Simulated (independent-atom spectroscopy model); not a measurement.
# Cs2LiYCl6: spectra and optical constants from atomic data

What would one expect for Cs2LiYCl6? Wanted: its attenuation of X-rays, its X-ray refractive index, its fluorescence spectrum and its electron mean free paths.

Program: independent-atom spectroscopy model, version 2. Model: independent atoms, textbook formulas over atomic cross sections; no chemical shifts or fine structure; level and line energies, yields and scattering factors come from tables. All values are calculated, but those marked as tabulated.

### Step 1. Composition and density

| Property | Result |
| --- | --- |
| formula | Cs2LiYCl6 |
| density | 3.309 g/cm³ (from a deposited cell) |
| molar mass | 574.36 g/mol |
| atoms per volume | 34.7 per nm³ |

```tsv
element	atoms (%)	mass (%)
Cs	20.0	46.3
Li	10.0	1.2
Y	10.0	15.5
Cl	60.0	37.0
```

### Step 2. Mass attenuation

Model: mass attenuation by the mixture rule over the Elam, Ravel and Sieber tables (photoabsorption, coherent and incoherent scattering); narrow-beam half-value layer.

The inputs of this calculation:

```json
{
  "elements": ["Cs", "Li", "Y", "Cl"],
  "counts": [2, 1, 1, 6],
  "density": 3.309,
  "photon_energy": [3.2, 10, 17.48, 50, 100, 139.0, 150, 328.0, 511, 661.7]
}
```

Units: density in g/cm³, photon_energy in keV.

The script writes no log. Its result record:

```text
{
  "status": "converged",
  "mass_attenuation [cm^2/g]": [1020.2, 114.82, 37.893, 7.3333, 1.2006, 0.54725, 0.46313, 0.13235, 0.089992, 0.075758],
  "half_value_layer [mm]": [0.0020532, 0.018244, 0.05528, 0.28565, 1.7448, 3.8278, 4.523, 15.827, 23.277, 27.65],
  "photo_share [%]": [99.564, 98.248, 96.995, 95.204, 84.087, 71.999, 68.397, 26.418, 12.213, 7.7909],
  "coherent_share [%]": [0.43311, 1.6854, 2.7424, 3.1033, 5.8536, 7.1308, 7.3406, 5.9362, 3.7006, 2.6489],
  "incoherent_share [%]": [0.0032405, 0.066604, 0.26293, 1.6922, 10.06, 20.87, 24.263, 67.646, 84.087, 89.56]
}
```

Linear coefficient and transmission through 1 mm:

```tsv
energy (keV)	μ/ρ (cm²/g)	μ (1/cm)	half-value layer (mm)	through 1 mm
3.200	1020	3380	0.00205	< 1e-13
10.00	115	380	0.0182	< 1e-13
17.48	37.9	125	0.0553	3.6e-06
50.00	7.33	24.3	0.286	0.088
100.0	1.20	3.97	1.74	0.67
139.0	0.547	1.81	3.83	0.83
150.0	0.463	1.53	4.52	0.86
328.0	0.132	0.438	15.8	0.96
511.0	0.0900	0.298	23.3	0.97
661.7	0.0758	0.251	27.7	0.98
```

### Step 3. Optical constants in the X-ray range

Model: refractive index n = 1 - delta + i beta from Henke atomic scattering factors, independent atoms (rough under about 100 eV); 1/e length of the intensity, critical angle sqrt(2 delta) where beta is under 0.3 delta.

The inputs of this calculation:

```json
{
  "elements": ["Cs", "Li", "Y", "Cl"],
  "counts": [2, 1, 1, 6],
  "density": 3.309,
  "photon_energy": [91.84, 132.0, 183.3, 2293.2, 4510.8, 5840.0, 8047.8, 12398.4, 15800.0, 22162.9]
}
```

Units: density in g/cm³, photon_energy in eV.

The script writes no log. Its result record:

```text
{
  "status": "converged",
  "delta": [0.0077367, 0.016992, 0.0047083, 0.00010182, 2.8026e-05, 1.706e-05, 9.4019e-06, 3.9622e-06, 2.4202e-06, 1.2319e-06],
  "beta": [0.019827, 0.0067268, 0.0013969, 1.8318e-05, 3.0266e-06, 2.6684e-06, 8.4122e-07, 1.6786e-07, 6.7121e-08, 2.8884e-08],
  "attenuation_length [um]": [0.054183, 0.11112, 0.38532, 2.3488, 7.2268, 6.3313, 14.574, 47.407, 93.034, 154.12],
  "critical_angle [deg]": ["-", "-", 5.5599, 0.81763, 0.42896, 0.33468, 0.24845, 0.16129, 0.12606, 0.089934],
  "electron_density [1/A^3]": 0.88115
}
```

The same by photon energy:

```tsv
energy (eV)	λ (nm)	δ	β	β/δ	1/e length (μm)
91.840	13.50	0.00774	0.0198	2.6	0.0542
132.00	9.393	0.0170	0.00673	0.40	0.111
183.30	6.764	0.00471	0.00140	0.30	0.385
2293.2	0.5407	1.02e-04	1.83e-05	0.18	2.35
4510.8	0.2749	2.80e-05	3.03e-06	0.11	7.23
5840.0	0.2123	1.71e-05	2.67e-06	0.16	6.33
8047.8	0.1541	9.40e-06	8.41e-07	0.089	14.6
12398	0.1000	3.96e-06	1.68e-07	0.042	47.4
15800	0.07847	2.42e-06	6.71e-08	0.028	93.0
22163	0.05594	1.23e-06	2.89e-08	0.023	154
```

### Step 4. X-ray fluorescence of a thick sample

Model: primary fluorescence of a thick sample under monochromatic X-rays (Sherman equation, cascade cross sections of xraylib); no secondary enhancement or detector response; lines over 1 keV and 0.3 percent, close pairs merged; depth is the 1/e depth of the way in and out.

The inputs of this calculation:

```json
{
  "elements": ["Cs", "Li", "Y", "Cl"],
  "counts": [2, 1, 1, 6],
  "density": 3.309,
  "photon_energy": 22.163,
  "incidence_angle": 60,
  "take_off_angle": 40
}
```

Units: density in g/cm³, photon_energy in keV, incidence_angle in degrees, take_off_angle in degrees.

The script writes no log. Its result record:

```text
{
  "status": "converged",
  "line_element": ["Cs", "Cs", "Cs", "Y", "Y", "Y"],
  "line_name": ["La1+2", "Lb1", "Lb3+4", "Ka1+2", "Kb1+3", "Kb2"],
  "line_energy [keV]": [4.285, 4.6199, 4.6904, 14.933, 16.734, 17.013],
  "line_intensity [% of strongest]": [0.75961, 0.54653, 0.40191, 100.0, 19.962, 2.8075],
  "line_depth [um]": [3.952, 4.772, 4.9551, 36.093, 44.719, 46.048]
}
```

Spectrum (XRF); heights are relative areas.

```
Cs Lα1+2 4.285     0.760 
  Cs Lβ1 4.620     0.547 
Cs Lβ3+4 4.690     0.402 
 Y Kα1+2 14.93       100 ################################
 Y Kβ1+3 16.73      20.0 ######
   Y Kβ2 17.01      2.81 #
```
(% of the strongest)

### Step 5. Inelastic and elastic paths

Model: electron mean free paths: inelastic by TPP-2M with the stated gap parameter, elastic and transport from Dirac partial-wave cross sections of free atoms, attenuation length as the inelastic path times 1 - 0.738 albedo.

The inputs of this calculation:

```json
{
  "elements": ["Cs", "Li", "Y", "Cl"],
  "counts": [2, 1, 1, 6],
  "density": 3.309,
  "electron_energy": [500.0, 700.0, 1000.0, 1400.0, 1720.0, 2000.0, 3300.0, 10000.0],
  "valence_electrons": 48,
  "tpp_gap_parameter": 0.0
}
```

Units: density in g/cm³, electron_energy in eV, tpp_gap_parameter in eV.

The script writes no log. Its result record:

```text
{
  "status": "converged",
  "inelastic [nm]": [1.4011, 1.7955, 2.3572, 3.0684, 3.6157, 4.0826, 6.1486, 15.638],
  "elastic [nm]": [1.04, 1.2493, 1.5319, 1.8726, 2.1235, 2.3308, 3.2231, 6.9814],
  "transport [nm]": [4.6909, 6.8395, 10.529, 16.267, 21.412, 26.271, 53.651, 289.01],
  "albedo": [0.22999, 0.20794, 0.18293, 0.15869, 0.14447, 0.1345, 0.10282, 0.051331],
  "attenuation_length [nm]": [1.1633, 1.52, 2.0389, 2.7091, 3.2302, 3.6773, 5.6821, 15.046],
  "plasmon_energy [eV]": 15.144
}
```

```tsv
energy (eV)	inelastic (nm)	elastic (nm)	transport (nm)	3 × attenuation length (nm)
500.0	1.40	1.04	4.69	3.49
700.0	1.80	1.25	6.84	4.56
1000	2.36	1.53	10.5	6.12
1400	3.07	1.87	16.3	8.13
1720	3.62	2.12	21.4	9.69
2000	4.08	2.33	26.3	11.0
3300	6.15	3.22	53.7	17.0
10000	15.6	6.98	289	45.1
```

### Step 6. Outcome

| quantity | value |
| --- | --- |
| half-value layer at 3.200 and 661.7 keV | 0.00205 and 27.7 mm |
| δ, β at 22163 eV | 1.23e-06, 2.89e-08 |
| 1/e length at 22163 eV | 154 μm |
| critical angle there | 0.0899° |
| strongest fluorescence line | Y Kα1+2, 14.93 keV |
| depth of that line | 36.1 μm |
| inelastic path at 1000 eV | 2.36 nm |
| attenuation length there | 2.04 nm |
| free-electron plasmon energy | 15.1 eV |

Compton scattering overtakes photoabsorption between 150.0 and 328.0 keV. The 1/e length at 22163 eV is 2800 times that at 91.84 eV. The strongest feature of the fluorescence is Y Kα1+2 at 14.93 keV. With 10 % of the atoms, Y carries 99 % of the listed signal. Li and Cl show nothing within the model's range and threshold. Three attenuation lengths at 1000 eV make 6.1 nm, the depth that gives 95 % of the signal at normal exit. Above that the inelastic path grows about as energy to the power 0.82. With the gap parameter at zero the paths are too short if the compound is an insulator. Independent atoms give no chemical shifts, near-edge structure or detector effects.
